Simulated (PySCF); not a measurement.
# How the numerical set-up moves the result for Tl⁻ (triplet)

Aim: see how much the energy and properties of Tl⁻ (triplet) depend on the numerical set-up.

Method: method and basis as typed in the scripts; program: PySCF 2.14.0.

3 further runs of the same task are left out: 1 for a known fault of the program, 2 that didn't finish.

### 1 The atom

Tl⁻ (triplet): 1 atom, charge -1, spin multiplicity 3.

### 2 Base script

The input, input.py:

```python
from pyscf import gto, dft

mol = gto.M(
    atom='Tl 0 0 0',
    basis='sbkjc',
    ecp={'Tl': 'sbkjc'},
    charge=-1,
    spin=2,
    symmetry=True,
    verbose=4,
)
mf = dft.UKS(mol, xc='bhandhlyp')
mf.kernel()
mf.mulliken_pop()
mf.dip_moment()
print('orbital energies (hartree):', [e[max(0, n-3):n+3].round(4) for e, n in zip(mf.mo_energy, mol.nelec)])
```

The run is started by

```console
$ OMP_NUM_THREADS=1 python input.py
```

Its log is not repeated here.

Base result: E(SCF) = -172.531643 Eh, 9 cycles, ⟨S²⟩ = 2.002.

The triplet is typed in the script; nothing here shows that it is the ground state.

### 3 X2c-tzvpall (core potential off, X2C on)

Run 1 changes basis set: sbkjc → x2c-tzvpall; core potential: on → off; spin-free X2C: off → on. The core potential changes with it: totals don't compare.

The input, input.py:

```python
from pyscf import gto, dft

mol = gto.M(
    atom='Tl 0 0 0',
    basis='x2c-tzvpall',
    charge=-1,
    spin=2,
    symmetry=True,
    verbose=4,
)
mf = dft.UKS(mol, xc='bhandhlyp')
mf = mf.sfx2c1e()
mf.kernel()
mf.analyze()
print('orbital energies (hartree):', [e[max(0, n-3):n+3].round(4) for e, n in zip(mf.mo_energy, mol.nelec)])
```

The run is started by

```console
$ OMP_NUM_THREADS=1 python input.py
```

The log of the run:

```text
[lines on the frontier levels of each cycle are left out]
PySCF version 2.14.0

[INPUT] verbose = 4
[INPUT] num. atoms = 1
[INPUT] num. electrons = 82
[INPUT] charge = -1
[INPUT] spin (= nelec alpha-beta = 2S) = 2
[INPUT] symmetry True subgroup None
[INPUT] Mole.unit = angstrom
[INPUT] Symbol           X                Y                Z      unit          X                Y                Z       unit  Magmom
[INPUT]  1 Tl     0.000000000000   0.000000000000   0.000000000000 AA    0.000000000000   0.000000000000   0.000000000000 Bohr   0.0

nuclear repulsion = 0
point group symmetry = SO3
symmetry origin: [0. 0. 0.]
symmetry axis x: [1. 0. 0.]
symmetry axis y: [0. 1. 0.]
symmetry axis z: [0. 0. 1.]
num. orbitals of irrep s+0 = 11
num. orbitals of irrep p-1 = 7
num. orbitals of irrep p+0 = 7
num. orbitals of irrep p+1 = 7
num. orbitals of irrep d-2 = 6
num. orbitals of irrep d-1 = 6
num. orbitals of irrep d+0 = 6
num. orbitals of irrep d+1 = 6
num. orbitals of irrep d+2 = 6
num. orbitals of irrep f-3 = 3
num. orbitals of irrep f-2 = 3
num. orbitals of irrep f-1 = 3
num. orbitals of irrep f+0 = 3
num. orbitals of irrep f+1 = 3
num. orbitals of irrep f+2 = 3
num. orbitals of irrep f+3 = 3
number of shells = 4
number of NR pGTOs = 219
number of NR cGTOs = 83
basis = x2c-tzvpall
ecp = {}

******** <class 'pyscf.x2c.sfx2c1e.sfX2C1eSymAdaptedUKS'> ********
method = sfX2C1eSymAdaptedUKS
initial guess = minao
damping factor = 0
level_shift factor = 0
DIIS = <class 'pyscf.scf.diis.CDIIS'>
diis_start_cycle = 1
diis_space = 8
diis_damp = 0
SCF conv_tol = 1e-09
SCF conv_tol_grad = None
SCF max_cycles = 50
direct_scf = True
direct_scf_tol = 1e-13
number electrons alpha = 42  beta = 40
XC library pyscf.dft.libxc version 7.0.0
    S. Lehtola, C. Steigemann, M. J.T. Oliveira, and M. A.L. Marques.,  SoftwareX 7, 1–5 (2018)
XC functionals = bhandhlyp
    A. D. Becke.,  J. Chem. Phys. 98, 1372 (1993)
    Defined through Gaussian implementation.
radial grids:
    Treutler-Ahlrichs [JCP 102, 346 (1995); DOI:10.1063/1.469408] (M4) radial grids

becke partition: Becke, JCP 88, 2547 (1988); DOI:10.1063/1.454033
pruning grids: <function nwchem_prune>
grids dens level: 3
symmetrized grids: True
atomic radii adjust function: <function treutler_atomic_radii_adjust>
small_rho_cutoff = 0

******** <class 'pyscf.x2c.sfx2c1e.SpinFreeX2CHelper'> ********
approx = 1e
xuncontract = 1
Freeze 0 electrons in irreps []
    82 free electrons in irreps s+0 p-1 p+0 p+1 d-2 d-1 d+0 d+1 d+2 f-3 f-2 f-1 f+0 f+1 f+2 f+3
Set gradient conv threshold to 3.16228e-05
tot grids = 22928
init E= -20252.9283386767

cycle= 1 E= -20253.1293689294  delta_E= -0.201  |g|= 0.0861  |ddm|= 1.01
cycle= 2 E= -20253.1326922892  delta_E= -0.00332  |g|= 0.0366  |ddm|= 0.304
cycle= 3 E= -20253.1328173818  delta_E= -0.000125  |g|= 0.0053  |ddm|= 0.0336
cycle= 4 E= -20253.1328264864  delta_E= -9.1e-06  |g|= 0.00359  |ddm|= 0.0168
cycle= 5 E= -20253.1328296395  delta_E= -3.15e-06  |g|= 0.000409  |ddm|= 0.00484
cycle= 6 E= -20253.132829749  delta_E= -1.1e-07  |g|= 3.22e-05  |ddm|= 0.00197
cycle= 7 E= -20253.1328297509  delta_E= -1.86e-09  |g|= 4.33e-06  |ddm|= 0.000325
cycle= 8 E= -20253.132829751  delta_E= -4.73e-11  |g|= 5.34e-07  |ddm|= 3.09e-05
Extra cycle  E= -20253.1328297509  delta_E= 1.82e-11  |g|= 2.4e-07  |ddm|= 2.12e-06
converged SCF energy = -20253.1328297509  <S^2> = 2.001558  2S+1 = 3.0010385
**** SCF Summaries ****
Total Energy =                      -20253.132829750935343
Nuclear Repulsion Energy =               0.000000000000000
One-electron Energy =               -27744.962393337631511
Two-electron Energy =                 7491.829563586695258
Two-electron Coulomb Energy =         7878.454115443708361
DFT Exchange-Correlation Energy =     -386.624551857012762
TODO: total wave-function symmetry for SO3
alpha occupancy for each irrep:    s+0  p-1  p+0  p+1  d-2  d-1  d+0  d+1  d+2  f-3  f-2  f-1  f+0  f+1  f+2  f+3
                                    12    0    0    0    0    0    0    0    0    0    0    0    0    0    0    0
beta  occupancy for each irrep:    s+0  p-1  p+0  p+1  d-2  d-1  d+0  d+1  d+2  f-3  f-2  f-1  f+0  f+1  f+2  f+3
                                    12    0    0    0    0    0    0    0    0    0    0    0    0    0    0    0
**** MO energy ****
alpha MO #1 (s+0 #1), energy= -3148.823784122 occ= 1
alpha MO #2 (s+0 #2), energy= -563.248259902839 occ= 1
alpha MO #3 (p+0 #1), energy= -486.573749221458 occ= 1
alpha MO #4 (p-1 #1), energy= -486.57359786527 occ= 1
alpha MO #5 (p+1 #1), energy= -486.573597865278 occ= 1
alpha MO #6 (s+0 #3), energy= -135.600648621344 occ= 1
alpha MO #7 (p+0 #2), energy= -113.261775184763 occ= 1
alpha MO #8 (p-1 #2), energy= -113.260796595179 occ= 1
alpha MO #9 (p+1 #2), energy= -113.26079659518 occ= 1
alpha MO #10 (d+0 #1), energy= -89.0206155972816 occ= 1
alpha MO #11 (d-1 #1), energy= -89.02031576914 occ= 1
alpha MO #12 (d+1 #1), energy= -89.0203157691423 occ= 1
alpha MO #13 (d-2 #1), energy= -89.0194191888212 occ= 1
alpha MO #14 (d+2 #1), energy= -89.0194191888346 occ= 1
alpha MO #15 (s+0 #4), energy= -30.7966986159622 occ= 1
alpha MO #16 (p+0 #3), energy= -23.377107708758 occ= 1
alpha MO #17 (p-1 #3), energy= -23.3744660982317 occ= 1
alpha MO #18 (p+1 #3), energy= -23.3744660983083 occ= 1
alpha MO #19 (d+0 #2), energy= -14.3398667518129 occ= 1
alpha MO #20 (d-1 #2), energy= -14.3390276864322 occ= 1
alpha MO #21 (d+1 #2), energy= -14.3390276864379 occ= 1
alpha MO #22 (d-2 #2), energy= -14.3365146228961 occ= 1
alpha MO #23 (d+2 #2), energy= -14.3365146228874 occ= 1
alpha MO #24 (s+0 #5), energy= -4.9952598898949 occ= 1
alpha MO #25 (f+0 #1), energy= -4.42704685310328 occ= 1
alpha MO #26 (f-1 #1), energy= -4.42661512641632 occ= 1
alpha MO #27 (f+1 #1), energy= -4.4266151264148 occ= 1
alpha MO #28 (f-2 #1), energy= -4.42531979043923 occ= 1
alpha MO #29 (f+2 #1), energy= -4.42531979043167 occ= 1
alpha MO #30 (f-3 #1), energy= -4.42316039377123 occ= 1
alpha MO #31 (f+3 #1), energy= -4.42316039377434 occ= 1
alpha MO #32 (p+0 #4), energy= -2.91796776813419 occ= 1
alpha MO #33 (p-1 #4), energy= -2.91124476984709 occ= 1
alpha MO #34 (p+1 #4), energy= -2.9112447698512 occ= 1
alpha MO #35 (d+0 #3), energy= -0.493445681669376 occ= 1
alpha MO #36 (d-1 #3), energy= -0.491032436175558 occ= 1
alpha MO #37 (d+1 #3), energy= -0.491032436158785 occ= 1
alpha MO #38 (d-2 #3), energy= -0.483660498140322 occ= 1
alpha MO #39 (d+2 #3), energy= -0.483660498088768 occ= 1
alpha MO #40 (s+0 #6), energy= -0.219745226889751 occ= 1
alpha MO #41 (p-1 #5), energy= 0.0442069479737248 occ= 1
alpha MO #42 (p+1 #5), energy= 0.0442069477890783 occ= 1
alpha MO #43 (p+0 #5), energy= 0.13902188462551 occ= 0
alpha MO #44 (p-1 #6), energy= 0.370818039816614 occ= 0
alpha MO #45 (p+1 #6), energy= 0.370818039615316 occ= 0
alpha MO #46 (d-2 #4), energy= 0.375220908742294 occ= 0
alpha MO #47 (d+2 #4), energy= 0.375220910185843 occ= 0
alpha MO #48 (p+0 #6), energy= 0.375702036524674 occ= 0
alpha MO #49 (d-1 #4), energy= 0.379152122343124 occ= 0
alpha MO #50 (d+1 #4), energy= 0.379152122307042 occ= 0
alpha MO #51 (d+0 #4), energy= 0.382635754468258 occ= 0
alpha MO #52 (s+0 #7), energy= 0.430326652519703 occ= 0
alpha MO #53 (f+0 #2), energy= 0.9795009942458 occ= 0
alpha MO #54 (f-1 #2), energy= 0.980667814502518 occ= 0
alpha MO #55 (f+1 #2), energy= 0.980667814507216 occ= 0
alpha MO #56 (f-2 #2), energy= 0.984134601304701 occ= 0
alpha MO #57 (f+2 #2), energy= 0.984134601292463 occ= 0
alpha MO #58 (f-3 #2), energy= 0.990613681831965 occ= 0
alpha MO #59 (f+3 #2), energy= 0.990613681835397 occ= 0
alpha MO #60 (d+0 #5), energy= 1.48032503467859 occ= 0
alpha MO #61 (d-1 #5), energy= 1.48206404970701 occ= 0
alpha MO #62 (d+1 #5), energy= 1.48206404974184 occ= 0
alpha MO #63 (d-2 #5), energy= 1.48904516699679 occ= 0
alpha MO #64 (d+2 #5), energy= 1.48904516737656 occ= 0
alpha MO #65 (p+0 #7), energy= 2.03968651418824 occ= 0
alpha MO #66 (p-1 #7), energy= 2.04801731548481 occ= 0
alpha MO #67 (p+1 #7), energy= 2.04801731547492 occ= 0
alpha MO #68 (f+0 #3), energy= 2.52062367617387 occ= 0
alpha MO #69 (f-1 #3), energy= 2.52215325808098 occ= 0
alpha MO #70 (f+1 #3), energy= 2.52215325806956 occ= 0
alpha MO #71 (f-2 #3), energy= 2.52671335507369 occ= 0
alpha MO #72 (f+2 #3), energy= 2.52671335507145 occ= 0
alpha MO #73 (f-3 #3), energy= 2.53455924099395 occ= 0
alpha MO #74 (f+3 #3), energy= 2.53455924098963 occ= 0
alpha MO #75 (s+0 #8), energy= 5.37454662832079 occ= 0
alpha MO #76 (d+0 #6), energy= 6.70493788998511 occ= 0
alpha MO #77 (d-1 #6), energy= 6.70698048879055 occ= 0
alpha MO #78 (d+1 #6), energy= 6.70698048879216 occ= 0
alpha MO #79 (d-2 #6), energy= 6.71338132219457 occ= 0
alpha MO #80 (d+2 #6), energy= 6.71338132226569 occ= 0
alpha MO #81 (s+0 #9), energy= 44.7052204925558 occ= 0
alpha MO #82 (s+0 #10), energy= 239.746297751116 occ= 0
alpha MO #83 (s+0 #11), energy= 3926.16528359629 occ= 0
beta  MO #1 (s+0 #1), energy= -3148.82329692493 occ= 1
beta  MO #2 (s+0 #2), energy= -563.248273466506 occ= 1
beta  MO #3 (p+0 #1), energy= -486.573789449313 occ= 1
beta  MO #4 (p-1 #1), energy= -486.57312888959 occ= 1
beta  MO #5 (p+1 #1), energy= -486.573128889599 occ= 1
beta  MO #6 (s+0 #3), energy= -135.60034174087 occ= 1
beta  MO #7 (p+0 #2), energy= -113.261691818022 occ= 1
beta  MO #8 (p-1 #2), energy= -113.260052637141 occ= 1
beta  MO #9 (p+1 #2), energy= -113.260052637144 occ= 1
beta  MO #10 (d+0 #1), energy= -89.0205653423092 occ= 1
beta  MO #11 (d-1 #1), energy= -89.0202187676904 occ= 1
beta  MO #12 (d+1 #1), energy= -89.0202187676931 occ= 1
beta  MO #13 (d-2 #1), energy= -89.0191777273122 occ= 1
beta  MO #14 (d+2 #1), energy= -89.0191777273251 occ= 1
beta  MO #15 (s+0 #4), energy= -30.796088608728 occ= 1
beta  MO #16 (p+0 #3), energy= -23.3770292068044 occ= 1
beta  MO #17 (p-1 #3), energy= -23.3732494709814 occ= 1
beta  MO #18 (p+1 #3), energy= -23.3732494710611 occ= 1
beta  MO #19 (d+0 #2), energy= -14.3397172879253 occ= 1
beta  MO #20 (d-1 #2), energy= -14.3387762136339 occ= 1
beta  MO #21 (d+1 #2), energy= -14.3387762136403 occ= 1
beta  MO #22 (d-2 #2), energy= -14.3359492467539 occ= 1
beta  MO #23 (d+2 #2), energy= -14.3359492467444 occ= 1
beta  MO #24 (s+0 #5), energy= -4.99369840776535 occ= 1
beta  MO #25 (f+0 #1), energy= -4.42685721051973 occ= 1
beta  MO #26 (f-1 #1), energy= -4.4263779349487 occ= 1
beta  MO #27 (f+1 #1), energy= -4.42637793494792 occ= 1
beta  MO #28 (f-2 #1), energy= -4.42493946174073 occ= 1
beta  MO #29 (f+2 #1), energy= -4.42493946173451 occ= 1
beta  MO #30 (f-3 #1), energy= -4.42253985928644 occ= 1
beta  MO #31 (f+3 #1), energy= -4.4225398592896 occ= 1
beta  MO #32 (p+0 #4), energy= -2.91874919534231 occ= 1
beta  MO #33 (p-1 #4), energy= -2.90903394120521 occ= 1
beta  MO #34 (p+1 #4), energy= -2.90903394121778 occ= 1
beta  MO #35 (d+0 #3), energy= -0.491686591985109 occ= 1
beta  MO #36 (d-1 #3), energy= -0.488348577597909 occ= 1
beta  MO #37 (d+1 #3), energy= -0.488348577588474 occ= 1
beta  MO #38 (d-2 #3), energy= -0.478330173279936 occ= 1
beta  MO #39 (d+2 #3), energy= -0.478330173227898 occ= 1
beta  MO #40 (s+0 #6), energy= -0.175412023523903 occ= 1
beta  MO #41 (p+0 #5), energy= 0.146944058170348 occ= 0
beta  MO #42 (p+1 #5), energy= 0.164529610291642 occ= 0
beta  MO #43 (p-1 #5), energy= 0.164529610567598 occ= 0
beta  MO #44 (p+0 #6), energy= 0.37857424185839 occ= 0
beta  MO #45 (d+0 #4), energy= 0.391214036953885 occ= 0
beta  MO #46 (d-1 #4), energy= 0.394549059919835 occ= 0
beta  MO #47 (d+1 #4), energy= 0.394549059887464 occ= 0
beta  MO #48 (p-1 #6), energy= 0.396597643498842 occ= 0
beta  MO #49 (p+1 #6), energy= 0.396597643299972 occ= 0
beta  MO #50 (d-2 #4), energy= 0.408276341312085 occ= 0
beta  MO #51 (d+2 #4), energy= 0.40827634128366 occ= 0
beta  MO #52 (s+0 #7), energy= 0.447195519162118 occ= 0
beta  MO #53 (f+0 #2), energy= 0.989515129735095 occ= 0
beta  MO #54 (f-1 #2), energy= 0.992264749693571 occ= 0
beta  MO #55 (f+1 #2), energy= 0.992264749677633 occ= 0
beta  MO #56 (f-2 #2), energy= 1.0004092293692 occ= 0
beta  MO #57 (f+2 #2), energy= 1.00040922936694 occ= 0
beta  MO #58 (f-3 #2), energy= 1.01420833346888 occ= 0
beta  MO #59 (f+3 #2), energy= 1.01420833347218 occ= 0
beta  MO #60 (d+0 #5), energy= 1.48662376444542 occ= 0
beta  MO #61 (d-1 #5), energy= 1.49129380355275 occ= 0
beta  MO #62 (d+1 #5), energy= 1.49129380356829 occ= 0
beta  MO #63 (d-2 #5), energy= 1.50597503409408 occ= 0
beta  MO #64 (d+2 #5), energy= 1.5059750341045 occ= 0
beta  MO #65 (p+0 #7), energy= 2.04094181652398 occ= 0
beta  MO #66 (p-1 #7), energy= 2.05776087097448 occ= 0
beta  MO #67 (p+1 #7), energy= 2.05776087094464 occ= 0
beta  MO #68 (f+0 #3), energy= 2.52159271978326 occ= 0
beta  MO #69 (f-1 #3), energy= 2.52343679863128 occ= 0
beta  MO #70 (f+1 #3), energy= 2.5234367986158 occ= 0
beta  MO #71 (f-2 #3), energy= 2.52893669649874 occ= 0
beta  MO #72 (f+2 #3), energy= 2.52893669650209 occ= 0
beta  MO #73 (f-3 #3), energy= 2.5382023786875 occ= 0
beta  MO #74 (f+3 #3), energy= 2.5382023786833 occ= 0
beta  MO #75 (s+0 #8), energy= 5.37662756856071 occ= 0
beta  MO #76 (d+0 #6), energy= 6.70606891508018 occ= 0
beta  MO #77 (d-1 #6), energy= 6.70877556362861 occ= 0
beta  MO #78 (d+1 #6), energy= 6.70877556362569 occ= 0
beta  MO #79 (d-2 #6), energy= 6.7169846356951 occ= 0
beta  MO #80 (d+2 #6), energy= 6.71698463572207 occ= 0
beta  MO #81 (s+0 #9), energy= 44.7059216976882 occ= 0
beta  MO #82 (s+0 #10), energy= 239.746626611324 occ= 0
beta  MO #83 (s+0 #11), energy= 3926.16544069826 occ= 0

WARN: Weak orthogonality for localized orbitals 1.7538530070499662e-08

 ** Mulliken pop alpha/beta on meta-lowdin orthogonal AOs **
 ** Mulliken pop       alpha | beta **
pop of  0 Tl 1s        1.00000 | 1.00000
pop of  0 Tl 2s        1.00000 | 1.00000
pop of  0 Tl 3s        1.00000 | 1.00000
pop of  0 Tl 4s        1.00000 | 1.00000
pop of  0 Tl 5s        0.99990 | 0.99991
pop of  0 Tl 6s        0.99840 | 0.99983
pop of  0 Tl 7s        0.00125 | 0.00010
pop of  0 Tl 8s        0.00027 | 0.00009
pop of  0 Tl 9s        0.00012 | 0.00007
pop of  0 Tl 10s        0.00003 | 0.00001
pop of  0 Tl 11s        0.00003 | 0.00000
pop of  0 Tl 2px       1.00000 | 1.00000
pop of  0 Tl 2py       1.00000 | 1.00000
pop of  0 Tl 2pz       1.00000 | 1.00000
pop of  0 Tl 3px       1.00000 | 1.00000
pop of  0 Tl 3py       1.00000 | 1.00000
pop of  0 Tl 3pz       1.00000 | 1.00000
pop of  0 Tl 4px       1.00000 | 1.00000
pop of  0 Tl 4py       1.00000 | 1.00000
pop of  0 Tl 4pz       1.00000 | 1.00000
pop of  0 Tl 5px       0.99996 | 0.99996
pop of  0 Tl 5py       0.99996 | 0.99996
pop of  0 Tl 5pz       0.99997 | 0.99997
pop of  0 Tl 6px       0.96470 | 0.00001
pop of  0 Tl 6py       0.96470 | 0.00001
pop of  0 Tl 6pz       0.00000 | 0.00001
pop of  0 Tl 7px       0.02917 | 0.00002
pop of  0 Tl 7py       0.02917 | 0.00002
pop of  0 Tl 7pz       0.00001 | 0.00001
pop of  0 Tl 8px       0.00617 | 0.00001
pop of  0 Tl 8py       0.00617 | 0.00001
pop of  0 Tl 8pz       0.00001 | 0.00001
pop of  0 Tl 3dxy      1.00000 | 1.00000
pop of  0 Tl 3dyz      1.00000 | 1.00000
pop of  0 Tl 3dz^2     1.00000 | 1.00000
pop of  0 Tl 3dxz      1.00000 | 1.00000
pop of  0 Tl 3dx2-y2    1.00000 | 1.00000
pop of  0 Tl 4dxy      1.00000 | 1.00000
pop of  0 Tl 4dyz      1.00000 | 1.00000
pop of  0 Tl 4dz^2     1.00000 | 1.00000
pop of  0 Tl 4dxz      1.00000 | 1.00000
pop of  0 Tl 4dx2-y2    1.00000 | 1.00000
pop of  0 Tl 5dxy      0.99920 | 0.99984
pop of  0 Tl 5dyz      0.99941 | 0.99975
pop of  0 Tl 5dz^2     0.99948 | 0.99972
pop of  0 Tl 5dxz      0.99941 | 0.99975
pop of  0 Tl 5dx2-y2    0.99920 | 0.99984
pop of  0 Tl 6dxy      0.00062 | 0.00012
pop of  0 Tl 6dyz      0.00049 | 0.00020
pop of  0 Tl 6dz^2     0.00044 | 0.00023
pop of  0 Tl 6dxz      0.00049 | 0.00020
pop of  0 Tl 6dx2-y2    0.00062 | 0.00012
pop of  0 Tl 7dxy      0.00017 | 0.00003
pop of  0 Tl 7dyz      0.00009 | 0.00003
pop of  0 Tl 7dz^2     0.00006 | 0.00003
pop of  0 Tl 7dxz      0.00009 | 0.00003
pop of  0 Tl 7dx2-y2    0.00017 | 0.00003
pop of  0 Tl 8dxy      0.00002 | 0.00002
pop of  0 Tl 8dyz      0.00002 | 0.00002
pop of  0 Tl 8dz^2     0.00002 | 0.00002
pop of  0 Tl 8dxz      0.00002 | 0.00002
pop of  0 Tl 8dx2-y2    0.00002 | 0.00002
pop of  0 Tl 4f-3      0.99999 | 0.99999
pop of  0 Tl 4f-2      0.99999 | 0.99999
pop of  0 Tl 4f-1      0.99999 | 0.99999
pop of  0 Tl 4f+0      0.99999 | 0.99999
pop of  0 Tl 4f+1      0.99999 | 0.99999
pop of  0 Tl 4f+2      0.99999 | 0.99999
pop of  0 Tl 4f+3      0.99999 | 0.99999
pop of  0 Tl 5f-3      0.00001 | 0.00001
pop of  0 Tl 5f-2      0.00001 | 0.00001
pop of  0 Tl 5f-1      0.00001 | 0.00001
pop of  0 Tl 5f+0      0.00001 | 0.00001
pop of  0 Tl 5f+1      0.00001 | 0.00001
pop of  0 Tl 5f+2      0.00001 | 0.00001
pop of  0 Tl 5f+3      0.00001 | 0.00001
pop of  0 Tl 6f-3      0.00000 | 0.00000
pop of  0 Tl 6f-2      0.00000 | 0.00000
pop of  0 Tl 6f-1      0.00000 | 0.00000
pop of  0 Tl 6f+0      0.00000 | 0.00000
pop of  0 Tl 6f+1      0.00000 | 0.00000
pop of  0 Tl 6f+2      0.00000 | 0.00000
pop of  0 Tl 6f+3      0.00000 | 0.00000
In total            42.00000 | 40.00000
 ** Mulliken atomic charges   ( Nelec_alpha | Nelec_beta ) **
charge of  0Tl =     -1.00000  (    42.00000     40.00000 )
Dipole moment(X, Y, Z, Debye):  0.00000,  0.00000,  0.00000
orbital energies (hartree): [array([-0.2197,  0.0442,  0.0442,  0.139 ,  0.3708,  0.3708]), array([-0.4783, -0.4783, -0.1754,  0.1469,  0.1645,  0.1645])]
```

Wall time 11 s (1 thread of Arm Neoverse V1, shared host); peak memory 0.24 GiB.

Outcome: E(SCF) = -20253.132830 Eh, 8 cycles, ⟨S²⟩ = 2.002.

(Continued in part 2 of 3.)
